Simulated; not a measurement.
# SnGeSe2: from a guess to a relaxed structure, part 3 of 4

Aim: relax a trial structure of SnGeSe2 and see where it ends.

DFT PBE, scalar-relativistic, plane waves, PAW. Earlier steps stand in the parts before.

## (4) Full relaxation

The end of the coarse run is made exact in the group found at a tolerance of 0.06 Å and reduced to its primitive cell.

Contents of input.yaml:

```yaml
crystal:
  lattice:
    - [3.918485397, 0.0, 0.0]
    - [-1.9592426985, 3.3935078981, 0.0]
    - [0.0, 0.0, 8.6933427269]
  atoms:
    - { symbol: Sn, position: [0.6666666667, 0.3333333333, 0.5] }
    - { symbol: Ge, position: [0.3333333333, 0.6666666667, 0.0] }
    - { symbol: Se, position: [0.3333333333, 0.6666666667, 0.7118141936] }
    - { symbol: Se, position: [0.3333333333, 0.6666666667, 0.2881858064] }
basis:
  ecutwfc: 420
kpoints:
  mp_grid: { grid: [12, 12, 6] }
hamiltonian:
  xc: pbe
scf:
  occupations: { method: gaussian, width: 0.1 }
output:
  forces: true
  stress: true
  eigenvalues: true
  write_density: true
  write_potential: true
  elf: true
  volumetric_format: npy
relax:
  adjacent_minimum: "off"
  f_tol: 0.01
  max_steps: 80
  cell: { stress_tol: 0.05 }
```

Run with:

```sh
> dft run input.yaml --threads 1 --pin off --max-ram 2560MiB --backend cpu --events-out ev --progress --plain --runs-dir out
```

The program printed:

```text
Warning: RAYON_NUM_THREADS=1 ignored (pool sized by the plan → 1); use --threads N
Engine: dft, x86_64-unknown-linux-gnu
Pseudopotentials: kind: paw
Pseudopotential: Sn, paw, valence charge 14, recommended cutoff 420 eV (normal), Sn.paw
Pseudopotential: Ge, paw, valence charge 14, recommended cutoff 420 eV (normal), Ge.paw
Pseudopotential: Se, paw, valence charge 16, recommended cutoff 420 eV (normal), Se.paw
Functional definition: PBE
  parameter kappa = 0.804
  parameter beta = 0.06672455060314922
  exchange = pbe_x(kappa = kappa, mu = beta*pi^2/3)
  correlation = pbe_c(beta = beta)
Crystal: 4 atoms, lattice volume = 115.599 Å³
Basis set: ecut = 420 eV, 2285 PW (Γ), exchange–correlation on 54×54×120 points (8 copies of the dense FFT grid, shifted against one another)
Bands: 36, of which v1, the nominal top of the filled ones, is band 30 counted from 1 (29 counted from 0)
Symmetry: 12 space group operations
Space group: P-6m2 (ITA 187), of the structure as read, at distance tolerance 4.9e-5 Å
k-points: 76 of 864 (time reversal used)
Non-local potential: Sn, projectors of the file, l = 0: 2, l = 1: 2, l = 2: 2, l = 3: 2
Non-local potential: Ge, projectors of the file, l = 0: 2, l = 1: 2, l = 2: 3, l = 3: 1
Non-local potential: Se, projectors of the file, l = 0: 2, l = 1: 2, l = 2: 3, l = 3: 1
PAW form: soft (Blöchl's): semilocal exchange-correlation on the pseudo side does not see the compensation charge
PAW one-centre angular grid: Sn, 590 points (default); XC on 64 Gauss nodes
PAW one-centre angular grid: Ge, 590 points (default); XC on 64 Gauss nodes
PAW one-centre angular grid: Se, 590 points (default); XC on 64 Gauss nodes
Initial density: superposition of atomic densities (neutral atoms: chi_scale 0, normalization atom), corrected by the library's trained network
Initial wavefunctions: pseudopotential atomic-orbital guess
Functional: x = pbe(κ = 0.804, μ = 0.2195149727645171), c = pbe(β = 0.06672455060314922)
SCF iter   1: F=—  HF=-21257.055363 eV  |F-HF|=—  |Δ(HF+E_count)|=         —  Δρ=2.88e-3  dr2=4.44e-2  ethr=1.77e-3  ⟨swp⟩=6.2  Hψ=10861  notcnv=0
preconditioner: auto → LDOS  [metal: Δε(μ)=0.003 eV  Ē_g=8.491 eV  σ=0.100 eV  W_gap=0.02  n_scr=36 (ndim 8)  ℏωp=15.4 eV  f_vac=0.047  D(μ)=1.91/eV (n_scr^D=4)  β→1.0]
SCF iter   2: F=—  HF=-21257.051547 eV  |F-HF|=—  |Δ(HF+E_count)|=   3.82e-3  Δρ=1.37e-3  dr2=1.06e-2  ethr=7.40e-5  ⟨swp⟩=2.0  Hψ=3871  notcnv=0  defer=72
SCF iter   3: F=—  HF=-21257.049880 eV  |F-HF|=—  |Δ(HF+E_count)|=   1.67e-3  Δρ=4.07e-4  dr2=5.72e-4  ethr=1.77e-5  ⟨swp⟩=2.0  Hψ=3227  notcnv=0  defer=72
SCF iter   4: F=—  HF=-21257.049806 eV  |F-HF|=—  |Δ(HF+E_count)|=   7.49e-5  Δρ=6.61e-5  dr2=6.62e-6  ethr=9.54e-7  ⟨swp⟩=2.0  Hψ=3320  notcnv=0  defer=72
SCF iter   5: F=—  HF=-21257.049824 eV  |F-HF|=—  |Δ(HF+E_count)|=   1.82e-5  Δρ=1.54e-5  dr2=2.76e-7  ethr=1.10e-8  ⟨swp⟩=2.0  Hψ=3406  notcnv=0  defer=71
SCF iter   6: F=-21257.049824 eV  HF=-21257.049824 eV  |F-HF|=4.46e-8  |Δ(HF+E_count)|=   3.11e-7  Δρ=6.23e-6  dr2=5.25e-8  ethr=1.67e-10  ⟨swp⟩=12.9  Hψ=19518  notcnv=0
SCF 1 converged in 6 iterations: F = -21257.049824 eV  dr2 = 5.25e-8
relax step   1: F+E_penalty+E_count = -21257.04982398 eV  Δ(F+E_penalty+E_count) = +0.000e0 eV  max|allowed force component| = 2.844e-1 eV/Å  Δτ_max = 0.0000 Å  P = -0.113 GPa  Ω = 115.599 Å³  (6 SCF iters, dr2 threshold 1.00e-7 eV, accepted)
Crystal: 4 atoms, lattice volume = 114.532 Å³
Initial density: handed on by an earlier stage of this run
Initial wavefunctions: those handed on with the density
iter 1 solved again at ethr=4.71e-5 eV; its pass at ethr=3.10e-3 eV (dr2=2.83e-2 eV) is discarded
SCF iter   1: F=—  HF=-21257.058624 eV  |F-HF|=—  |Δ(HF+E_count)|=         —  Δρ=2.70e-3  dr2=2.80e-2  ethr=4.71e-5  ⟨swp⟩=1.1  Hψ=11599  notcnv=0
preconditioner: auto → LDOS  [metal: Δε(μ)=0.035 eV  Ē_g=8.551 eV  σ=0.100 eV  W_gap=0.20  n_scr=36 (ndim 8)  ℏωp=15.5 eV  f_vac=0.046  D(μ)=1.88/eV (n_scr^D=4)  β→1.0]
SCF iter   2: F=—  HF=-21257.056360 eV  |F-HF|=—  |Δ(HF+E_count)|=   2.26e-3  Δρ=1.45e-3  dr2=7.57e-3  ethr=4.66e-5  ⟨swp⟩=2.0  Hψ=3796  notcnv=0
SCF iter   3: F=—  HF=-21257.054872 eV  |F-HF|=—  |Δ(HF+E_count)|=   1.49e-3  Δρ=3.28e-4  dr2=4.46e-4  ethr=1.26e-5  ⟨swp⟩=2.0  Hψ=3537  notcnv=0
SCF iter   4: F=—  HF=-21257.054803 eV  |F-HF|=—  |Δ(HF+E_count)|=   6.86e-5  Δρ=5.81e-5  dr2=1.32e-5  ethr=7.43e-7  ⟨swp⟩=2.1  Hψ=3479  notcnv=0
SCF iter   5: F=—  HF=-21257.054820 eV  |F-HF|=—  |Δ(HF+E_count)|=   1.64e-5  Δρ=1.93e-5  dr2=4.26e-7  ethr=2.20e-8  ⟨swp⟩=2.0  Hψ=5013  notcnv=0
SCF iter   6: F=-21257.054819 eV  HF=-21257.054819 eV  |F-HF|=6.11e-8  |Δ(HF+E_count)|=   1.43e-7  Δρ=6.81e-6  dr2=5.46e-8  ethr=6.67e-10  ⟨swp⟩=9.6  Hψ=23546  notcnv=0
SCF 2 converged in 6 iterations: F = -21257.054819 eV  dr2 = 5.46e-8
relax step   2: F+E_penalty+E_count = -21257.05481949 eV  Δ(F+E_penalty+E_count) = -4.996e-3 eV  max|allowed force component| = 6.507e-2 eV/Å  Δτ_max = 0.0486 Å  P = +0.664 GPa  Ω = 114.532 Å³  energy of the carried Pulay correction = +1.357e-4 eV  (6 SCF iters, dr2 threshold 4.00e-7 eV, accepted)
Crystal: 4 atoms, lattice volume = 115.119 Å³
iter 1 solved again at ethr=1.16e-5 eV; its pass at ethr=3.10e-3 eV (dr2=6.97e-3 eV) is discarded
SCF iter   1: F=—  HF=-21257.067455 eV  |F-HF|=—  |Δ(HF+E_count)|=         —  Δρ=9.49e-4  dr2=7.41e-3  ethr=1.16e-5  ⟨swp⟩=1.9  Hψ=13119  notcnv=0
preconditioner: auto → LDOS  [metal: Δε(μ)=0.048 eV  Ē_g=8.490 eV  σ=0.100 eV  W_gap=0.26  n_scr=36 (ndim 8)  ℏωp=15.5 eV  f_vac=0.045  D(μ)=2.11/eV (n_scr^D=4)  β→1.0]
SCF iter   2: F=—  HF=-21257.066791 eV  |F-HF|=—  |Δ(HF+E_count)|=   6.63e-4  Δρ=6.49e-4  dr2=1.42e-3  ethr=1.16e-5  ⟨swp⟩=2.0  Hψ=3251  notcnv=0
SCF iter   3: F=—  HF=-21257.066494 eV  |F-HF|=—  |Δ(HF+E_count)|=   2.97e-4  Δρ=1.85e-4  dr2=1.30e-4  ethr=2.36e-6  ⟨swp⟩=2.5  Hψ=4309  notcnv=0
SCF iter   4: F=—  HF=-21257.066498 eV  |F-HF|=—  |Δ(HF+E_count)|=   3.38e-6  Δρ=3.87e-5  dr2=8.38e-6  ethr=2.17e-7  ⟨swp⟩=2.6  Hψ=4245  notcnv=0
SCF iter   5: F=-21257.066497 eV  HF=-21257.066497 eV  |F-HF|=1.52e-7  |Δ(HF+E_count)|=   1.04e-6  Δρ=1.33e-5  dr2=1.02e-7  ethr=6.67e-10  ⟨swp⟩=8.2  Hψ=21046  notcnv=0
SCF 3 converged in 5 iterations: F = -21257.066497 eV  dr2 = 1.02e-7
relax step   3: F+E_penalty+E_count = -21257.06649662 eV  Δ(F+E_penalty+E_count) = -1.168e-2 eV  max|allowed force component| = 3.385e-2 eV/Å  Δτ_max = 0.0058 Å  P = -0.088 GPa  Ω = 115.119 Å³  energy of the carried Pulay correction = +6.087e-5 eV  (5 SCF iters, dr2 threshold 4.00e-7 eV, accepted)
Crystal: 4 atoms, lattice volume = 114.324 Å³
Basis set: ecut = 420 eV, 2237 PW (Γ), exchange–correlation on 54×54×120 points (8 copies of the dense FFT grid, shifted against one another)
iter 1 solved again at ethr=1.08e-6 eV; its pass at ethr=3.10e-3 eV (dr2=6.46e-4 eV) is discarded
SCF iter   1: F=—  HF=-21257.069993 eV  |F-HF|=—  |Δ(HF+E_count)|=         —  Δρ=8.25e-4  dr2=6.45e-4  ethr=1.08e-6  ⟨swp⟩=2.3  Hψ=13821  notcnv=0
preconditioner: auto → LDOS  [metal: Δε(μ)=0.022 eV  Ē_g=8.481 eV  σ=0.100 eV  W_gap=0.13  n_scr=36 (ndim 8)  ℏωp=15.5 eV  f_vac=0.042  D(μ)=2.03/eV (n_scr^D=4)  β→1.0]
SCF iter   2: F=—  HF=-21257.069934 eV  |F-HF|=—  |Δ(HF+E_count)|=   5.98e-5  Δρ=2.76e-4  dr2=2.27e-4  ethr=1.07e-6  ⟨swp⟩=2.0  Hψ=4112  notcnv=0
SCF iter   3: F=—  HF=-21257.069915 eV  |F-HF|=—  |Δ(HF+E_count)|=   1.83e-5  Δρ=9.21e-5  dr2=1.89e-5  ethr=3.79e-7  ⟨swp⟩=2.0  Hψ=4342  notcnv=0
SCF iter   4: F=—  HF=-21257.069908 eV  |F-HF|=—  |Δ(HF+E_count)|=   6.91e-6  Δρ=2.01e-5  dr2=7.89e-7  ethr=3.15e-8  ⟨swp⟩=2.0  Hψ=4942  notcnv=0
SCF iter   5: F=-21257.069908 eV  HF=-21257.069908 eV  |F-HF|=5.43e-8  |Δ(HF+E_count)|=   1.25e-7  Δρ=6.27e-6  dr2=4.67e-8  ethr=4.84e-10  ⟨swp⟩=10.5  Hψ=23270  notcnv=0
SCF 4 converged in 5 iterations: F = -21257.069908 eV  dr2 = 4.67e-8
  Residual-converged pass: ⟨swp⟩=1.1  Hψ=3045  notcnv=0  max |occ|·‖R‖ = 7.1e-9 eV (tolerance 1.0e-8 eV)  dr2=4.67e-8  dr2_onsite=4.81e-8  max |Δocc| = 2.2e-12
relax step   4: F+E_penalty+E_count = -21257.06990820 eV  Δ(F+E_penalty+E_count) = -3.412e-3 eV  max|allowed force component| = 3.785e-2 eV/Å  Δτ_max = 0.0055 Å  P = -0.143 GPa  Ω = 114.324 Å³  energy of the carried Pulay correction = +1.624e-4 eV  (5 SCF iters, dr2 threshold 2.91e-7 eV, accepted)
Crystal: 4 atoms, lattice volume = 113.380 Å³
Basis set: ecut = 420 eV, 2225 PW (Γ), exchange–correlation on 54×54×120 points (8 copies of the dense FFT grid, shifted against one another)
iter 1 solved again at ethr=2.29e-6 eV; its pass at ethr=3.10e-3 eV (dr2=1.37e-3 eV) is discarded
SCF iter   1: F=—  HF=-21257.071268 eV  |F-HF|=—  |Δ(HF+E_count)|=         —  Δρ=9.83e-4  dr2=1.27e-3  ethr=2.29e-6  ⟨swp⟩=2.1  Hψ=13229  notcnv=0
preconditioner: auto → LDOS  [metal: Δε(μ)=0.033 eV  Ē_g=8.493 eV  σ=0.100 eV  W_gap=0.18  n_scr=36 (ndim 8)  ℏωp=15.6 eV  f_vac=0.038  D(μ)=1.88/eV (n_scr^D=4)  β→1.0]
SCF iter   2: F=—  HF=-21257.071083 eV  |F-HF|=—  |Δ(HF+E_count)|=   1.85e-4  Δρ=2.55e-4  dr2=9.04e-5  ethr=2.11e-6  ⟨swp⟩=2.0  Hψ=3419  notcnv=0
SCF iter   3: F=—  HF=-21257.071084 eV  |F-HF|=—  |Δ(HF+E_count)|=   1.09e-6  Δρ=7.14e-5  dr2=9.67e-6  ethr=1.51e-7  ⟨swp⟩=2.0  Hψ=4674  notcnv=0
SCF iter   4: F=—  HF=-21257.071081 eV  |F-HF|=—  |Δ(HF+E_count)|=   3.46e-6  Δρ=1.93e-5  dr2=4.34e-7  ethr=1.61e-8  ⟨swp⟩=2.0  Hψ=5023  notcnv=0
SCF iter   5: F=-21257.071081 eV  HF=-21257.071081 eV  |F-HF|=6.18e-11  |Δ(HF+E_count)|=   1.09e-7  Δρ=4.28e-6  dr2=2.88e-8  ethr=1.53e-10  ⟨swp⟩=10.0  Hψ=20782  notcnv=0
SCF 5 converged in 5 iterations: F = -21257.071081 eV  dr2 = 2.88e-8
  Residual-converged pass: ⟨swp⟩=1.0  Hψ=3042  notcnv=0  max |occ|·‖R‖ = 7.1e-9 eV (tolerance 1.0e-8 eV)  dr2=2.88e-8  dr2_onsite=7.22e-9  max |Δocc| = 2.5e-11
relax step   5: F+E_penalty+E_count = -21257.07108091 eV  Δ(F+E_penalty+E_count) = -1.173e-3 eV  max|allowed force component| = 7.714e-3 eV/Å  Δτ_max = 0.0097 Å  P = -0.035 GPa  Ω = 113.380 Å³  energy of the carried Pulay correction = +2.836e-4 eV  (5 SCF iters, dr2 threshold 9.16e-8 eV, accepted)
Crystal: 4 atoms, lattice volume = 113.407 Å³
Basis set: ecut = 420 eV, 2213 PW (Γ), exchange–correlation on 54×54×120 points (8 copies of the dense FFT grid, shifted against one another)
iter 1 solved again at ethr=5.11e-8 eV; its pass at ethr=3.10e-3 eV (dr2=3.07e-5 eV) is discarded
SCF iter   1: F=—  HF=-21257.071115 eV  |F-HF|=—  |Δ(HF+E_count)|=         —  Δρ=7.93e-5  dr2=3.46e-5  ethr=5.11e-8  ⟨swp⟩=2.7  Hψ=12400  notcnv=0
preconditioner: auto → LDOS  [metal: Δε(μ)=0.027 eV  Ē_g=8.499 eV  σ=0.100 eV  W_gap=0.15  n_scr=36 (ndim 8)  ℏωp=15.6 eV  f_vac=0.038  D(μ)=1.90/eV (n_scr^D=4)  β→1.0]
SCF iter   2: F=—  HF=-21257.071127 eV  |F-HF|=—  |Δ(HF+E_count)|=   1.21e-5  Δρ=5.87e-5  dr2=1.65e-5  ethr=5.11e-8  ⟨swp⟩=2.0  Hψ=3550  notcnv=0
SCF iter   3: F=—  HF=-21257.071123 eV  |F-HF|=—  |Δ(HF+E_count)|=   3.13e-6  Δρ=1.04e-5  dr2=2.47e-7  ethr=2.75e-8  ⟨swp⟩=2.1  Hψ=3607  notcnv=0
SCF iter   4: F=-21257.071123 eV  HF=-21257.071123 eV  |F-HF|=1.40e-8  |Δ(HF+E_count)|=   8.03e-8  Δρ=3.18e-6  dr2=1.39e-8  ethr=6.35e-11  ⟨swp⟩=9.3  Hψ=20519  notcnv=0
SCF 6 converged in 4 iterations: F = -21257.071123 eV  dr2 = 1.39e-8
relax step   6: F+E_penalty+E_count = -21257.07112339 eV  Δ(F+E_penalty+E_count) = -4.248e-5 eV  max|allowed force component| = 1.159e-3 eV/Å  Δτ_max = 0.0003 Å  P = +0.010 GPa  Ω = 113.407 Å³  energy of the carried Pulay correction = +2.802e-4 eV  (4 SCF iters, dr2 threshold 3.81e-8 eV, accepted)
Initial wavefunctions: pseudopotential atomic-orbital guess (no wavefunctions were taken with the density)
iter 1 solved again at ethr=1.36e-7 eV; its pass at ethr=3.10e-3 eV (dr2=8.15e-5 eV) is discarded
SCF iter   1: F=—  HF=-21257.069890 eV  |F-HF|=—  |Δ(HF+E_count)|=         —  Δρ=2.34e-4  dr2=1.37e-6  ethr=1.36e-7  ⟨swp⟩=3.0  Hψ=18323  notcnv=0
preconditioner: auto → LDOS  [metal: Δε(μ)=0.027 eV  Ē_g=8.499 eV  σ=0.100 eV  W_gap=0.15  n_scr=36 (ndim 8)  ℏωp=15.6 eV  f_vac=0.038  D(μ)=1.89/eV (n_scr^D=4)  β→1.0]
SCF iter   2: F=—  HF=-21257.070857 eV  |F-HF|=—  |Δ(HF+E_count)|=   9.67e-4  Δρ=8.46e-6  dr2=8.37e-8  ethr=2.28e-9  ⟨swp⟩=2.0  Hψ=4264  notcnv=0
SCF iter   3: F=—  HF=-21257.070857 eV  |F-HF|=—  |Δ(HF+E_count)|=   9.52e-8  Δρ=6.32e-6  dr2=2.32e-8  ethr=1.40e-10  ⟨swp⟩=2.0  Hψ=5030  notcnv=0
SCF iter   4: F=—  HF=-21257.070857 eV  |F-HF|=—  |Δ(HF+E_count)|=   1.90e-8  Δρ=2.15e-6  dr2=3.57e-9  ethr=3.87e-11  ⟨swp⟩=2.3  Hψ=4962  notcnv=0
SCF iter   5: F=—  HF=-21257.070857 eV  |F-HF|=—  |Δ(HF+E_count)|=   1.86e-9  Δρ=5.44e-7  dr2=2.30e-10  ethr=5.94e-12  ⟨swp⟩=2.0  Hψ=5023  notcnv=0
SCF iter   6: F=-21257.070857 eV  HF=-21257.070857 eV  |F-HF|=7.28e-12  |Δ(HF+E_count)|=  2.91e-11  Δρ=7.78e-8  dr2=8.54e-12  ethr=1.00e-12  ⟨swp⟩=6.0  Hψ=12251  notcnv=0
SCF 7 converged in 6 iterations: F = -21257.070857 eV  dr2 = 8.54e-12
relax step   7: F+E_penalty+E_count = -21257.07085705 eV  Δ(F+E_penalty+E_count) = +2.663e-4 eV  max|allowed force component| = 1.335e-3 eV/Å  Δτ_max = 0.0000 Å  P = +0.011 GPa  Ω = 113.407 Å³  stress off target by 2.45e-2 GPa  SCF on the basis re-selected at this cell (its energy is not comparable with the rows above)  (6 SCF iters)
basis re-selected at this cell: Δ(F+E_penalty+E_count) = +2.663e-4 eV, ΔP = +0.002 GPa vs the last step (what re-selecting the basis moved, of the pressure what is left beyond the Pulay correction that the steps carried, after the strain that the cell walked since its last selection, with what the two solves' SCF thresholds leave and, on support functions, any second-order correction that the steps lacked; it is no measure of the basis error at this ecutwfc). This SCF's stress stands 2.45e-2 GPa from its target on what of the cell is left free (relax.cell.stress_tol is 5.00e-2 GPa) and its largest allowed force component is 1.33e-3 eV/Å (relax.f_tol is 1.00e-2 eV/Å): within both
SCF converged after 6 iterations
Free energy (F): -21257.070857 eV
Harris-Foulkes:  -21257.070857 eV  (|F-HF|=7.28e-12)
Internal energy: -21257.061384 eV  (E = F + TS)
E sigma→0 (E₀):  -21257.066121 eV
Entropy (-TS):   -0.009473 eV (-2.368 meV/atom)
Fermi energy:    7.145310 eV
--- Per-component energies (eV) ---
  E_band       = -1091.645383
  E_kinetic    = 529.566573
  E_local      = -8903.350352  (includes V_loc(G=0)·N_el)
  E_nonlocal   = -809.683191
  E_hartree    = 4333.066757
  E_xc         = -664.268624
  E_vxc        = -353.576086  (∫ρ·V_xc dr)
  E_paw        = -9973.548837  (= ΣΔE_a)
  E_vpaw       = -220.734906  (= ΣTr[D̂ρ^β])
  E_aug_tail   = -0.000851  (compensation charges beyond the density's cutoff)
  E_ewald      = -5768.842859
  E_smearing   = -0.009473  (= −TS)
  E_closure    = -0.000000  (closes the sum)
  Σ components = -21257.070857   (vs F -21257.070857, Δ=0.00e0)
--- Forces (eV/Å), atoms counted from 1 ---
  atom   1  Sn     0.00000000     0.00000000     0.00000000
  atom   2  Ge     0.00000000     0.00000000     0.00000000
  atom   3  Se     0.00000000     0.00000000     0.00133467
  atom   4  Se    -0.00000000     0.00000000    -0.00133467
  max |Σ_I F_I| component: 3.93e-17 eV/Å
--- Stress (GPa, compression-positive) ---
        0.004829      -0.000000       0.000000
        0.000000       0.004829       0.000000
        0.000000       0.000000       0.024524
  P = ⅓ Tr σ = 0.0114 GPa (0.114 kbar)
--- Band table (eV; the first three rows and the last of 76) ---
  k-point 0: bands = ["-40.3340", "-40.3333", "-40.3134", "-40.3134", "-40.3133", "-40.3133", "-40.2603", "-40.2603", "-40.2603", "-40.2603", "-17.6416", "-17.6416", "-17.6358", "-17.6194", "-17.6194", "-14.4620", "-14.4620", "-14.4142", "-14.4063", "-14.4063", "-6.7065", "-5.8476", "-1.9177", "1.3263", "3.1675", "6.0066", "6.0066", "6.6926", "6.6926", "7.8576", "9.8135", "10.1680", "10.1680", "11.2595", "11.2595", "12.2930"]
  k-point 1: bands = ["-40.3340", "-40.3333", "-40.3134", "-40.3134", "-40.3133", "-40.3133", "-40.2603", "-40.2603", "-40.2603", "-40.2603", "-17.6416", "-17.6416", "-17.6358", "-17.6194", "-17.6194", "-14.4620", "-14.4620", "-14.4142", "-14.4063", "-14.4063", "-6.6916", "-5.8793", "-1.7857", "0.8793", "3.6997", "6.0253", "6.0253", "6.6602", "6.6602", "7.5514", "9.9416", "10.2427", "10.2427", "11.2067", "11.2067", "11.8748"]
  k-point 2: bands = ["-40.3339", "-40.3333", "-40.3134", "-40.3134", "-40.3133", "-40.3133", "-40.2603", "-40.2603", "-40.2603", "-40.2603", "-17.6416", "-17.6416", "-17.6358", "-17.6194", "-17.6194", "-14.4620", "-14.4620", "-14.4142", "-14.4063", "-14.4063", "-6.6585", "-5.9447", "-1.4318", "0.1403", "4.7033", "6.0688", "6.0688", "6.5903", "6.5903", "6.7891", "10.2331", "10.4282", "10.4282", "11.0637", "11.0637", "11.2891"]
  k-point 75: bands = ["-40.3337", "-40.3331", "-40.3135", "-40.3135", "-40.3134", "-40.3134", "-40.2601", "-40.2601", "-40.2600", "-40.2600", "-17.6381", "-17.6381", "-17.6321", "-17.6212", "-17.6212", "-14.4510", "-14.4369", "-14.4368", "-14.4219", "-14.3888", "-5.4926", "-5.1790", "0.0029", "0.1133", "2.4582", "2.8587", "3.2968", "4.2374", "6.8731", "7.0752", "7.2120", "7.2353", "8.7622", "9.5272", "12.5515", "14.4116"]
--- Relaxed structure (6 steps of the walk, 6 accepted, 1 SCFs on fresh bases) ---
  F+E_penalty+E_count = -21257.07085705 eV   max|allowed force component| = 1.335e-3 eV/Å   (the final SCF, on the basis selected at the relaxed cell)
  cell:  # Å, volume = 113.4066 Å³
    - [3.8553011370728285, 0.0, 0.0]
    - [-1.9276505685364143, 3.338788723944101, 0.0]
    - [0.0, 0.0, 8.810308463742059]
  atoms:
    - { symbol: Sn, position: [0.6666666666666666, 0.33333333333333326, 0.49999999999999994] }
    - { symbol: Ge, position: [0.33333333333333326, 0.6666666666666665, 2.4943274561823817e-20] }
    - { symbol: Se, position: [0.33333333333333326, 0.6666666666666665, 0.7051243703033666] }
    - { symbol: Se, position: [0.33333333333333326, 0.6666666666666665, 0.2948756296966331] }
```

It took 7.9 min on 1 thread of Intel Xeon at 2.50GHz (Skylake/Cascade Lake), shared host; peak memory 0.57 GiB.

Relaxation path:

```
step  E - E(step 1) (eV/cell)  largest force component (eV/Å)  pressure (GPa)  volume (Å³)
   1                   0.0000                          0.2844           -0.11       115.60
   2                  -0.0050                          0.0651            0.66       114.53
   3                  -0.0167                          0.0339           -0.09       115.12
   4                  -0.0201                          0.0378           -0.14       114.32
   5                  -0.0213                          0.0077           -0.03       113.38
   6                  -0.0213                          0.0012            0.01       113.41
   7                  -0.0210                          0.0013            0.01       113.41
```

Step 1 is the start. Step 7 repeats the geometry before it on a plane-wave basis chosen anew for that cell, so its energy need not be comparable with the rows above.

|  | before | after | change |
| --- | --- | --- | --- |
| a (Å) | 3.918 | 3.855 | -1.6 % |
| b (Å) | 3.918 | 3.855 | -1.6 % |
| c (Å) | 8.693 | 8.810 | +1.3 % |
| volume (Å³/atom) | 28.90 | 28.35 | -1.9 % |
| shortest distance (Å) | 2.505 | 2.598 | +3.7 % |
| space group (0.01 Å) | P-6m2 | P-6m2 | same |

Forces and stress were held to the start's 12 operations: a distortion of lower symmetry was not tested.

Density in a lattice plane of the grid's cell (edges 3.86 and 8.81 Å, at 0.667 of the third edge), which holds Ge and Se.

Ten even steps from '0' (0.03 e/Å³) to '9' (42.98 e/Å³):
```
0001100000
0000000000
0000000000
0000000000
0002100000
0017400000
0001100000
0000000000
0000000000
0000000000
0000000000
0000000000
0001100000
0017400000
0002100000
0000000000
0000000000
0000000000
0001100000
0009500000
```
Columns run along the first of these edges and rows up along the second, over one cell in 10 and 20 even steps from the bottom left corner. Atoms in the plane (fractional): Ge at (0.33, 0.00), Se at (0.33, 0.71), Se at (0.33, 0.29).

ELF in the same plane.

Ten even steps from ' ' (0.00) to '@' (0.80):
```
**++==..::++**++::::
--============::....
::==++****++--..    
==%%@@@@@@@@##--    
##@@@@++**@@@@++  ..
%%@@##::--@@@@**....
**@@@@**##@@@@++..::
==##%%%%%%%%**------
--------------------
--::........--------
--------------------
==##%%%%%%%%**------
**@@@@**##@@@@++..::
%%@@##::--@@@@**....
##@@@@++**@@@@++  ..
==%%@@@@@@@@##--    
::==++****++--..    
--============::....
**++==..::++**++::::
##++::..  --++**::--
```
Columns run along the first of these edges and rows up along the second, over one cell in 10 and 20 even steps from the bottom left corner. Atoms in the plane (fractional): Ge at (0.33, 0.00), Se at (0.33, 0.71), Se at (0.33, 0.29).

Both are smooth fields of the valence electrons: close to the nuclei they are not physical.

The highest ELF values outside the cores: 0.81 in the shell around Se, 0.8 Å from Se; 0.80 beside Se, off the lines to its neighbours, 0.9 Å from Se; 0.58 beside Ge, off the lines to its neighbours, 1.3 Å from Ge.

[end of part 3 of 4]
